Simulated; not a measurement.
# C3H7ClSi: a spread of methods and bases

How do the results and run time of C3H7ClSi respond when the settings are drawn wide?

Program: an electronic-structure code, Gaussian basis. Level of theory: the settings change from run to run. These are calculated values, not measurements.

## (1) The geometry

The structure was relaxed beforehand with PBE0-D4 in a triple-zeta def2 set.

SMILES `C=C(Cl)[SiH2]C`, 12 atoms, charge 0, spin multiplicity 1.

Atoms are counted from 1 here; the program's logs count them from 0.

Bond lengths: C1–C2 1.326 Å, C1–H6 1.085 Å, C1–H7 1.084 Å, C2–Cl3 1.745 Å, C2–Si4 1.874 Å, Si4–C5 1.864 Å, Si4–H8 1.487 Å, Si4–H9 1.488 Å, C5–H10 1.092 Å, C5–H11 1.092 Å, C5–H12 1.092 Å. Angles: C2–C1–H6 122.7°, C2–C1–H7 119.4°, H6–C1–H7 117.9°, C1–C2–Cl3 119.8°, C1–C2–Si4 125.7°, Cl3–C2–Si4 114.5°, C2–Si4–C5 110.7°, C2–Si4–H8 108.2°, C2–Si4–H9 106.5°, C5–Si4–H8 110.4°, C5–Si4–H9 111.6°, H8–Si4–H9 109.2°, Si4–C5–H10 110.9°, Si4–C5–H11 110.3°, Si4–C5–H12 110.6°, H10–C5–H11 108.3°, H10–C5–H12 108.4°, H11–C5–H12 108.2°.

Geometry (Å):

```xyz
12
C3H7ClSi
C     1.0386    1.5304    1.3011
C     0.8494    0.3123    0.8122
Cl    2.1951   -0.7920    0.6918
Si   -0.7811   -0.3807    0.2015
C    -0.6449   -0.9111   -1.5807
H     2.0072    1.8822    1.6398
H     0.1982    2.2120    1.3726
H    -1.1452   -1.5378    1.0614
H    -1.7918    0.6980    0.3766
H    -0.3984   -0.0620   -2.2215
H     0.1374   -1.6647   -1.6938
H    -1.5872   -1.3418   -1.9270
```

## (2) revPBE/aug-pcseg-2

Set apart from the defaults: unrestricted orbitals, relativity set to scalar.

in.yaml

```yaml
crystal:
  periodic: [false, false, false]
  atoms:
    - {symbol: C, position_ang: [1.038616, 1.530399, 1.301119]}
    - {symbol: C, position_ang: [0.849350, 0.312322, 0.812231]}
    - {symbol: Cl, position_ang: [2.195062, -0.791971, 0.691811]}
    - {symbol: Si, position_ang: [-0.781108, -0.380670, 0.201529]}
    - {symbol: C, position_ang: [-0.644866, -0.911126, -1.580707]}
    - {symbol: H, position_ang: [2.007153, 1.882202, 1.639831]}
    - {symbol: H, position_ang: [0.198184, 2.212030, 1.372584]}
    - {symbol: H, position_ang: [-1.145192, -1.537850, 1.061407]}
    - {symbol: H, position_ang: [-1.791762, 0.697959, 0.376601]}
    - {symbol: H, position_ang: [-0.398403, -0.061953, -2.221543]}
    - {symbol: H, position_ang: [0.137364, -1.664745, -1.693830]}
    - {symbol: H, position_ang: [-1.587200, -1.341797, -1.927032]}
basis:
  gaussian: {orbitals: aug-pcseg-2}
magnetization: {spin_polarized: true, initial_magnetization: 0}
hamiltonian: {xc: {name: revPBE}, pseudopotentials: {relativity: scalar}}
output: {forces: true}
```

The run is started by

```
> dft run in.yaml --threads 4 --pin off --events-out ev --progress --plain --max-ram 10444MiB
```

Output:

```text
Functional definition: revPBE
  name "revPBE"
  cite "Zhang & Yang, Phys. Rev. Lett. 80, 890 (1998) doi:10.1103/PhysRevLett.80.890"
  cite "Perdew, Burke & Ernzerhof, Phys. Rev. Lett. 77, 3865 (1996) doi:10.1103/PhysRevLett.77.3865"
  parameter kappa = 1.245
  parameter beta = 0.06672455060314922
  exchange = pbe_x(kappa = kappa, mu = beta*pi^2/3)
  correlation = pbe_c(beta = beta)
1692 factors; their error is unknown
mean field evaluation 1: about -23650.0281 eV, gradient 7.0e1 eV
mean field evaluation 2: about -23546.7484 eV, gradient 1.3e2 eV
mean field evaluation 4: about -23670.8038 eV, gradient 2.3e1 eV
mean field evaluation 8: about -23673.2878 eV, gradient 1.2e-1 eV
mean field evaluation 16: about -23673.2298 eV, gradient 5.4e-3 eV
mean field -23673.22977906 eV, -869.9751480889 hartree, gradient 3.3e-5 eV, S^2 0.000000; 0 other end points of the search recorded, 0 dependent functions left out
the calculation of the forces begins
reference -23673.22987657 eV, -869.9751516723 hartree; 28, 28 occupied and 371, 371 virtual orbitals, 1692 factors
Total energy: -23673.22987657 eV, -869.9751516723 hartree
Relativity: scalar
Atom 0 at     1.038616     1.530399     1.301119 Å, force     0.093284     0.570625     0.232198 eV/Å
Atom 1 at     0.849350     0.312322     0.812231 Å, force    -0.245802    -0.317849    -0.151282 eV/Å
Atom 2 at     2.195062    -0.791971     0.691811 Å, force     0.464039    -0.385047    -0.027052 eV/Å
Atom 3 at    -0.781108    -0.380670     0.201529 Å, force    -0.141181    -0.015632     0.093007 eV/Å
Atom 4 at    -0.644866    -0.911126    -1.580707 Å, force    -0.019417    -0.038390    -0.091363 eV/Å
Atom 5 at     2.007153     1.882202     1.639831 Å, force     0.199077     0.117463     0.085867 eV/Å
Atom 6 at     0.198184     2.212030     1.372584 Å, force    -0.161593     0.174765     0.029975 eV/Å
Atom 7 at    -1.145192    -1.537850     1.061407 Å, force    -0.058084    -0.130297     0.097944 eV/Å
Atom 8 at    -1.791762     0.697959     0.376601 Å, force    -0.127030     0.105314     0.020059 eV/Å
Atom 9 at    -0.398403    -0.061953    -2.221543 Å, force     0.046041     0.169621    -0.151326 eV/Å
Atom 10 at     0.137364    -1.664745    -1.693830 Å, force     0.145906    -0.157398    -0.047629 eV/Å
Atom 11 at    -1.587200    -1.341797    -1.927032 Å, force    -0.195241    -0.093174    -0.090398 eV/Å
Dipole moment:    -0.165261     0.161928    -0.124174 e Å
```

Run time: 14 s. Hardware: 4 threads of Arm Neoverse V2, shared host; peak memory 0.94 GiB.

Largest force 0.623 eV/Å, dipole 1.26 D, ⟨S²⟩ 0.000.

## (3) B3LYP/def2-mTZVPP

This run has multiplicity 3, D4 dispersion, high accuracy.

Edit in.yaml of step 2 so:

```diff
@@ -16,5 +16,6 @@
 basis:
-  gaussian: {orbitals: aug-pcseg-2}
-magnetization: {spin_polarized: true, initial_magnetization: 0}
-hamiltonian: {xc: {name: revPBE}, pseudopotentials: {relativity: scalar}}
+  gaussian: {orbitals: def2-mTZVPP}
+magnetization: {spin_polarized: true, initial_magnetization: 2}
+hamiltonian: {xc: {name: B3LYP}, dispersion: d4}
+accuracy: high
 output: {forces: true}
```

The command is unchanged.

Output:

```text
Functional definition: B3LYP
  name "B3LYP"
  cite "Stephens, Devlin, Chabalowski & Frisch, J. Phys. Chem. 98, 11623 (1994) doi:10.1021/j100096a001"
  cite "Becke, Phys. Rev. A 38, 3098 (1988) doi:10.1103/PhysRevA.38.3098"
  cite "Lee, Yang & Parr, Phys. Rev. B 37, 785 (1988) doi:10.1103/PhysRevB.37.785"
  cite "Vosko, Wilk & Nusair, Can. J. Phys. 58, 1200 (1980) doi:10.1139/p80-159"
  parameter a0 = 0.2
  parameter ax = 0.72
  parameter ac = 0.81
  exchange = (1 - a0 - ax)*slater_x + ax*b88_x + a0*exact_x
  correlation = (1 - ac)*vwn_rpa_c + ac*lyp_c
3151 factors; integrals over basis functions are off by at most 1.4e-8 eV
mean field evaluation 1: about -23605.6716 eV, gradient 5.9e1 eV
mean field evaluation 2: about -23568.5071 eV, gradient 9.5e1 eV
mean field evaluation 4: about -23622.6296 eV, gradient 1.3e1 eV
mean field evaluation 8: about -23623.6964 eV, gradient 5.9e-1 eV
mean field evaluation 16: about -23623.6989 eV, gradient 6.6e-4 eV
mean field -23623.69887220 eV, -868.1549208350 hartree, gradient 5.3e-8 eV, S^2 2.006844; 0 other end points of the search recorded, 0 dependent functions left out
the calculation of the forces begins
reference -23623.69891934 eV, -868.1549225674 hartree; 29, 27 occupied and 117, 119 virtual orbitals, 3151 factors
Total energy: -23624.16603141 eV, -868.1720886195 hartree
Atom 0 at     1.038616     1.530399     1.301119 Å, force     1.937282     8.182263     3.442146 eV/Å
Atom 1 at     0.849350     0.312322     0.812231 Å, force    -2.271647    -8.527163    -3.683502 eV/Å
Atom 2 at     2.195062    -0.791971     0.691811 Å, force     0.027485     0.357381     0.146347 eV/Å
Atom 3 at    -0.781108    -0.380670     0.201529 Å, force     0.461993     0.080346     0.429406 eV/Å
Atom 4 at    -0.644866    -0.911126    -1.580707 Å, force    -0.084447    -0.101721    -0.218468 eV/Å
Atom 5 at     2.007153     1.882202     1.639831 Å, force    -0.138864     0.098844     0.012819 eV/Å
Atom 6 at     0.198184     2.212030     1.372584 Å, force     0.150699     0.045455     0.050944 eV/Å
Atom 7 at    -1.145192    -1.537850     1.061407 Å, force    -0.119508    -0.028413    -0.088152 eV/Å
Atom 8 at    -1.791762     0.697959     0.376601 Å, force     0.052669    -0.059517    -0.008075 eV/Å
Atom 9 at    -0.398403    -0.061953    -2.221543 Å, force     0.001702    -0.007500    -0.008704 eV/Å
Atom 10 at     0.137364    -1.664745    -1.693830 Å, force     0.003362    -0.003906    -0.013245 eV/Å
Atom 11 at    -1.587200    -1.341797    -1.927032 Å, force    -0.020727    -0.036070    -0.061516 eV/Å
Dipole moment:    -0.088492     0.083504    -0.114726 e Å
```

It took 13 s on 4 threads of Arm Neoverse V2, shared host; peak memory 0.98 GiB.

Largest force 9.562 eV/Å, dipole 0.80 D, ⟨S²⟩ 2.007.

## (4) wB97M-V/cc-pVDZ

Options: charge -1, multiplicity 2, a point charge of 1.00 e beside it.

Edit in.yaml of step 3 so:

```diff
@@ -16,6 +16,5 @@
 basis:
-  gaussian: {orbitals: def2-mTZVPP}
-magnetization: {spin_polarized: true, initial_magnetization: 2}
-hamiltonian: {xc: {name: B3LYP}, dispersion: d4}
-accuracy: high
-output: {forces: true}
+  gaussian: {orbitals: cc-pVDZ, point_charges: [{charge: 1.00, position_ang: [5.066, 0.742, -0.665]}]}
+total_charge: -1
+magnetization: {spin_polarized: true, initial_magnetization: 1}
+hamiltonian: {xc: {name: wB97M-V}}
```

The command is unchanged.

Output:

```text
Functional definition: wB97M-V
  name "wB97M-V"
  cite "Mardirossian & Head-Gordon, J. Chem. Phys. 144, 214110 (2016) doi:10.1063/1.4952647"
  cite "Becke, J. Chem. Phys. 107, 8554 (1997) doi:10.1063/1.475007"
  cite "Vydrov & Van Voorhis, J. Chem. Phys. 133, 244103 (2010) doi:10.1063/1.3521275"
  # Of w^i u^j: cxij and so on, Table III.
  parameter omega = 0.3/bohr
  parameter cx = 0.15
  parameter cx01 = 1.007
  parameter cx10 = 0.259
  parameter css00 = 0.443
  parameter css04 = -1.437
  parameter css10 = -4.535
  parameter css20 = -3.390
  parameter css43 = 4.278
  parameter cos00 = 1.000
  parameter cos10 = 1.358
  parameter cos20 = 2.924
  parameter cos21 = -8.812
  parameter cos60 = -1.390
  parameter cos61 = 9.142
  parameter b = 6.0
  parameter c = 0.01
  gx(w, u) = 1 - cx + cx01*u + cx10*w
  gss(w, u) = css00 + css04*u^4 + css10*w + css20*w^2 + css43*w^4*u^3
  gos(w, u) = cos00 + cos10*w + (cos20 + cos21*u)*w^2 + (cos60 + cos61*u)*w^6
  exchange = spin_sum(e_x_unif_sr(omega)*gx(b97_w, b97_u_x)) + cx*exact_x_sr(omega) + exact_x_lr(omega)
  correlation = spin_sum(e_c_pw_mod_same_spin*gss(b97_w, b97_u_same))
      + integral(e_c_pw_mod_opposite_spin*gos(b97_w_opposite, b97_u_opposite)) + vv10(b, c)
1075 factors; integrals over basis functions are off by at most 1.0e-3 eV
361 factors; integrals over basis functions are off by at most 5.6e-6 eV
mean field evaluation 1: about -23620.2383 eV, gradient 2.5e1 eV
mean field evaluation 2: about -23621.7381 eV, gradient 1.9e1 eV
mean field evaluation 4: about -23623.5864 eV, gradient 8.2e-1 eV
mean field evaluation 8: about -23623.7531 eV, gradient 1.4e-1 eV
mean field evaluation 16: about -23623.7539 eV, gradient 4.8e-3 eV
mean field evaluation 32: about -23623.6362 eV, gradient 1.6e0 eV
mean field -23623.75391397 eV, -868.1569435830 hartree, gradient 5.0e-5 eV, S^2 0.752187; 2 other end points of the search recorded, 0 dependent functions left out
reference -23623.75395870 eV, -868.1569452268 hartree; 29, 28 occupied and 84, 85 virtual orbitals, 1075 factors
Total energy: -23623.75395870 eV, -868.1569452268 hartree
```

Run time: 14 s. Hardware: 4 threads of Arm Neoverse V2, shared host; peak memory 0.59 GiB.

⟨S²⟩ 0.752.

## (5) BLYP/6-31++G**

Options: charge -1, multiplicity 2, relativity set to none, the search for lower states set to off.

Edit in.yaml of step 4 so:

```diff
@@ -16,5 +16,7 @@
 basis:
-  gaussian: {orbitals: cc-pVDZ, point_charges: [{charge: 1.00, position_ang: [5.066, 0.742, -0.665]}]}
+  gaussian: {orbitals: "6-31++G**"}
 total_charge: -1
 magnetization: {spin_polarized: true, initial_magnetization: 1}
-hamiltonian: {xc: {name: wB97M-V}}
+hamiltonian: {xc: {name: BLYP}, pseudopotentials: {relativity: none}}
+scf: {lower_state_search: off}
+output: {forces: true}
```

Same command.

Output:

```text
Functional definition: BLYP
  name "BLYP"
  cite "Becke, Phys. Rev. A 38, 3098 (1988) doi:10.1103/PhysRevA.38.3098"
  cite "Lee, Yang & Parr, Phys. Rev. B 37, 785 (1988) doi:10.1103/PhysRevB.37.785"
  parameter beta = 0.0042
  parameter a = 0.04918
  parameter b = 0.132
  parameter c = 0.2533
  parameter d = 0.349
  exchange = b88_x(beta = beta)
  correlation = lyp_c(a = a, b = b, c = c, d = d)
these checks for a lower state are left out or cut short: stability, starts, cluster_reference, orbital_swaps, neighbouring_geometries, increment
1487 factors; their error is unknown
mean field evaluation 1: about -23599.0119 eV, gradient 6.6e1 eV
mean field evaluation 2: about -23382.4832 eV, gradient 1.5e2 eV
mean field evaluation 4: about -23618.2790 eV, gradient 2.5e1 eV
mean field evaluation 8: about -23621.8850 eV, gradient 1.6e0 eV
mean field evaluation 16: about -23621.8461 eV, gradient 2.0e-2 eV
mean field evaluation 32: about -23621.8461 eV, gradient 4.0e-6 eV
mean field -23621.84612297 eV, -868.0868335567 hartree, gradient 4.0e-6 eV, S^2 0.750392; 0 other end points of the search recorded, 0 dependent functions left out
the calculation of the forces begins
reference -23621.84644366 eV, -868.0868453420 hartree; 29, 28 occupied and 116, 117 virtual orbitals, 1487 factors
Total energy: -23621.84644366 eV, -868.0868453420 hartree
Atom 0 at     1.038616     1.530399     1.301119 Å, force     0.479470     1.813188     0.897113 eV/Å
Atom 1 at     0.849350     0.312322     0.812231 Å, force    -1.471987    -1.052158    -1.021906 eV/Å
Atom 2 at     2.195062    -0.791971     0.691811 Å, force     1.262340    -0.986718     0.109374 eV/Å
Atom 3 at    -0.781108    -0.380670     0.201529 Å, force     0.225688     0.212040     0.306562 eV/Å
Atom 4 at    -0.644866    -0.911126    -1.580707 Å, force    -0.031896    -0.056521    -0.090587 eV/Å
Atom 5 at     2.007153     1.882202     1.639831 Å, force     0.269357     0.221623     0.092432 eV/Å
Atom 6 at     0.198184     2.212030     1.372584 Å, force    -0.223427     0.268857     0.113503 eV/Å
Atom 7 at    -1.145192    -1.537850     1.061407 Å, force    -0.172971    -0.322505     0.126018 eV/Å
Atom 8 at    -1.791762     0.697959     0.376601 Å, force    -0.194719     0.125769     0.038613 eV/Å
Atom 9 at    -0.398403    -0.061953    -2.221543 Å, force     0.052922     0.292822    -0.246389 eV/Å
Atom 10 at     0.137364    -1.664745    -1.693830 Å, force     0.235684    -0.288340    -0.082712 eV/Å
Atom 11 at    -1.587200    -1.341797    -1.927032 Å, force    -0.430462    -0.228058    -0.242021 eV/Å
Dipole moment:     0.904229     0.364626     0.645105 e Å
Checks for a lower state left out: stability, starts, cluster_reference, orbital_swaps, neighbouring_geometries, increment
```

Run time: 2.5 s. Hardware: 4 threads of Arm Neoverse V2, shared host.

Largest force 2.079 eV/Å, ⟨S²⟩ 0.750.

## (6) BLYP/def2-TZVP

Set apart from the defaults: D4 dispersion, high accuracy.

Edit in.yaml of step 5 so:

```diff
@@ -16,7 +16,4 @@
 basis:
-  gaussian: {orbitals: "6-31++G**"}
-total_charge: -1
-magnetization: {spin_polarized: true, initial_magnetization: 1}
-hamiltonian: {xc: {name: BLYP}, pseudopotentials: {relativity: none}}
-scf: {lower_state_search: off}
-output: {forces: true}
+  gaussian: {orbitals: def2-TZVP}
+hamiltonian: {xc: {name: BLYP}, dispersion: d4}
+accuracy: high
```

Launched as before.

Output:

```text
Functional definition: BLYP
  name "BLYP"
  cite "Becke, Phys. Rev. A 38, 3098 (1988) doi:10.1103/PhysRevA.38.3098"
  cite "Lee, Yang & Parr, Phys. Rev. B 37, 785 (1988) doi:10.1103/PhysRevB.37.785"
  parameter beta = 0.0042
  parameter a = 0.04918
  parameter b = 0.132
  parameter c = 0.2533
  parameter d = 0.349
  exchange = b88_x(beta = beta)
  correlation = lyp_c(a = a, b = b, c = c, d = d)
3858 factors; integrals over basis functions are off by at most 3.2e-8 eV
mean field evaluation 1: about -23603.5319 eV, gradient 9.6e1 eV
mean field evaluation 2: about -23556.4134 eV, gradient 1.5e2 eV
mean field evaluation 4: about -23624.1315 eV, gradient 2.0e1 eV
mean field evaluation 8: about -23625.0582 eV, gradient 7.1e-1 eV
mean field evaluation 16: about -23625.0595 eV, gradient 1.6e-4 eV
mean field -23625.05946311 eV, -868.2049216287 hartree, gradient 5.0e-8 eV, S^2 0.000000; 0 other end points of the search recorded, 0 dependent functions left out
reference -23625.05952807 eV, -868.2049240162 hartree; 28, 28 occupied and 181, 181 virtual orbitals, 3858 factors
Total energy: -23625.69159956 eV, -868.2281522149 hartree
```

Wall time 9.5 s (4 threads of Arm Neoverse V2, shared host); peak memory 1.1 GiB.

## (7) B2PLYP/pcseg-2

Options: the search for lower states set to full.

Edit in.yaml of step 6 so:

```diff
@@ -16,4 +16,5 @@
 basis:
-  gaussian: {orbitals: def2-TZVP}
-hamiltonian: {xc: {name: BLYP}, dispersion: d4}
-accuracy: high
+  gaussian: {orbitals: pcseg-2}
+hamiltonian: {xc: {name: B2PLYP}}
+scf: {lower_state_search: full}
+output: {forces: true}
```

The command is unchanged.

Output:

```text
Functional definition: B2PLYP
  name "B2PLYP"
  cite "Grimme, J. Chem. Phys. 124, 034108 (2006) doi:10.1063/1.2148954"
  cite "Becke, Phys. Rev. A 38, 3098 (1988) doi:10.1103/PhysRevA.38.3098"
  cite "Lee, Yang & Parr, Phys. Rev. B 37, 785 (1988) doi:10.1103/PhysRevB.37.785"
  parameter a = 0.53
  parameter c = 0.27
  exchange = (1 - a)*b88_x + a*exact_x
  correlation = (1 - c)*lyp_c + c*(mp2_os + mp2_ss)
1519 factors; integrals over basis functions are off by at most 1.1e-3 eV
mean field evaluation 1: about -23603.3549 eV, gradient 5.3e1 eV
mean field evaluation 2: about -23603.5202 eV, gradient 5.3e1 eV
mean field evaluation 4: about -23610.0396 eV, gradient 3.8e0 eV
mean field evaluation 8: about -23610.0787 eV, gradient 3.5e-1 eV
mean field evaluation 16: about -23610.0791 eV, gradient 5.4e-5 eV
mean field -23610.07911985 eV, -867.6544041679 hartree, gradient 4.7e-6 eV, S^2 0.000000; 0 other end points of the search recorded, 0 dependent functions left out
13 core orbitals not correlated: weight in the atoms' cores, before any rotation towards them, 1.000 or more for the frozen orbitals, at most 0.000 for the correlated occupied ones
reference -23610.07932670 eV, -867.6544117698 hartree; 15, 15 occupied and 228, 228 virtual orbitals, 1519 factors
second order -26.46610090 eV of doubles, -0.00000000 eV of singles
the calculation of the forces begins
Total energy: -23617.22517395 eV, -867.9170168123 hartree
Atom 0 at     1.038616     1.530399     1.301119 Å, force     0.046152     0.360532     0.147139 eV/Å
Atom 1 at     0.849350     0.312322     0.812231 Å, force    -0.224219    -0.025145    -0.062985 eV/Å
Atom 2 at     2.195062    -0.791971     0.691811 Å, force     0.278130    -0.194562    -0.006671 eV/Å
Atom 3 at    -0.781108    -0.380670     0.201529 Å, force    -0.232872    -0.005652     0.156325 eV/Å
Atom 4 at    -0.644866    -0.911126    -1.580707 Å, force     0.011972    -0.053421    -0.132695 eV/Å
Atom 5 at     2.007153     1.882202     1.639831 Å, force    -0.133667    -0.037354    -0.043867 eV/Å
Atom 6 at     0.198184     2.212030     1.372584 Å, force     0.126148    -0.082175    -0.002460 eV/Å
Atom 7 at    -1.145192    -1.537850     1.061407 Å, force     0.039515     0.129050    -0.101722 eV/Å
Atom 8 at    -1.791762     0.697959     0.376601 Å, force     0.107532    -0.122535    -0.025710 eV/Å
Atom 9 at    -0.398403    -0.061953    -2.221543 Å, force    -0.027143    -0.101802     0.059188 eV/Å
Atom 10 at     0.137364    -1.664745    -1.693830 Å, force    -0.097511     0.085178    -0.008735 eV/Å
Atom 11 at    -1.587200    -1.341797    -1.927032 Å, force     0.105963     0.047886     0.022194 eV/Å
Dipole moment:    -0.189306     0.181724    -0.110366 e Å
```

Wall time 16 s (4 threads of Arm Neoverse V2, shared host); peak memory 0.82 GiB.

Largest force 0.392 eV/Å, dipole 1.37 D.

## (8) RPBE/cc-pVDZ

This run has atoms shaken by 0.08 Å, high accuracy.

in.yaml

```yaml
crystal:
  periodic: [false, false, false]
  atoms:
    - {symbol: C, position_ang: [0.940360, 1.508386, 1.271868]}
    - {symbol: C, position_ang: [0.737273, 0.350679, 0.861263]}
    - {symbol: Cl, position_ang: [2.157827, -0.744716, 0.594446]}
    - {symbol: Si, position_ang: [-0.804671, -0.497094, 0.177579]}
    - {symbol: C, position_ang: [-0.579953, -0.890509, -1.591952]}
    - {symbol: H, position_ang: [2.096971, 1.874942, 1.576274]}
    - {symbol: H, position_ang: [0.132565, 2.226727, 1.323908]}
    - {symbol: H, position_ang: [-1.059906, -1.445806, 1.052316]}
    - {symbol: H, position_ang: [-1.734905, 0.520866, 0.507593]}
    - {symbol: H, position_ang: [-0.424907, -0.191558, -2.229485]}
    - {symbol: H, position_ang: [0.214368, -1.750248, -1.799494]}
    - {symbol: H, position_ang: [-1.598337, -1.456730, -2.038696]}
basis:
  gaussian: {orbitals: cc-pVDZ}
hamiltonian: {xc: {name: RPBE}}
accuracy: high
```

The command is unchanged.

Output:

```text
Functional definition: RPBE
  name "RPBE"
  cite "Hammer, Hansen & Nørskov, Phys. Rev. B 59, 7413 (1999) doi:10.1103/PhysRevB.59.7413"
  cite "Perdew, Burke & Ernzerhof, Phys. Rev. Lett. 77, 3865 (1996) doi:10.1103/PhysRevLett.77.3865"
  parameter kappa = 0.804
  parameter beta = 0.06672455060314922
  exchange = rpbe_x(kappa = kappa, mu = beta*pi^2/3)
  correlation = pbe_c(beta = beta)
2745 factors; integrals over basis functions are off by at most 4.1e-9 eV
mean field evaluation 1: about -23608.5002 eV, gradient 7.0e1 eV
mean field evaluation 2: about -23586.1519 eV, gradient 1.1e2 eV
mean field evaluation 4: about -23621.1344 eV, gradient 8.5e0 eV
mean field evaluation 8: about -23621.3243 eV, gradient 3.5e-1 eV
mean field evaluation 16: about -23621.3246 eV, gradient 1.1e-5 eV
mean field -23621.32463280 eV, -868.0676691466 hartree, gradient 1.3e-8 eV, S^2 0.000000; 0 other end points of the search recorded, 0 dependent functions left out
reference -23621.32463670 eV, -868.0676692897 hartree; 28, 28 occupied and 85, 85 virtual orbitals, 2745 factors
Total energy: -23621.32463670 eV, -868.0676692897 hartree
```

Run time: 3.5 s. Hardware: 4 threads of Arm Neoverse V2, shared host.

[end of part 1 of 2]
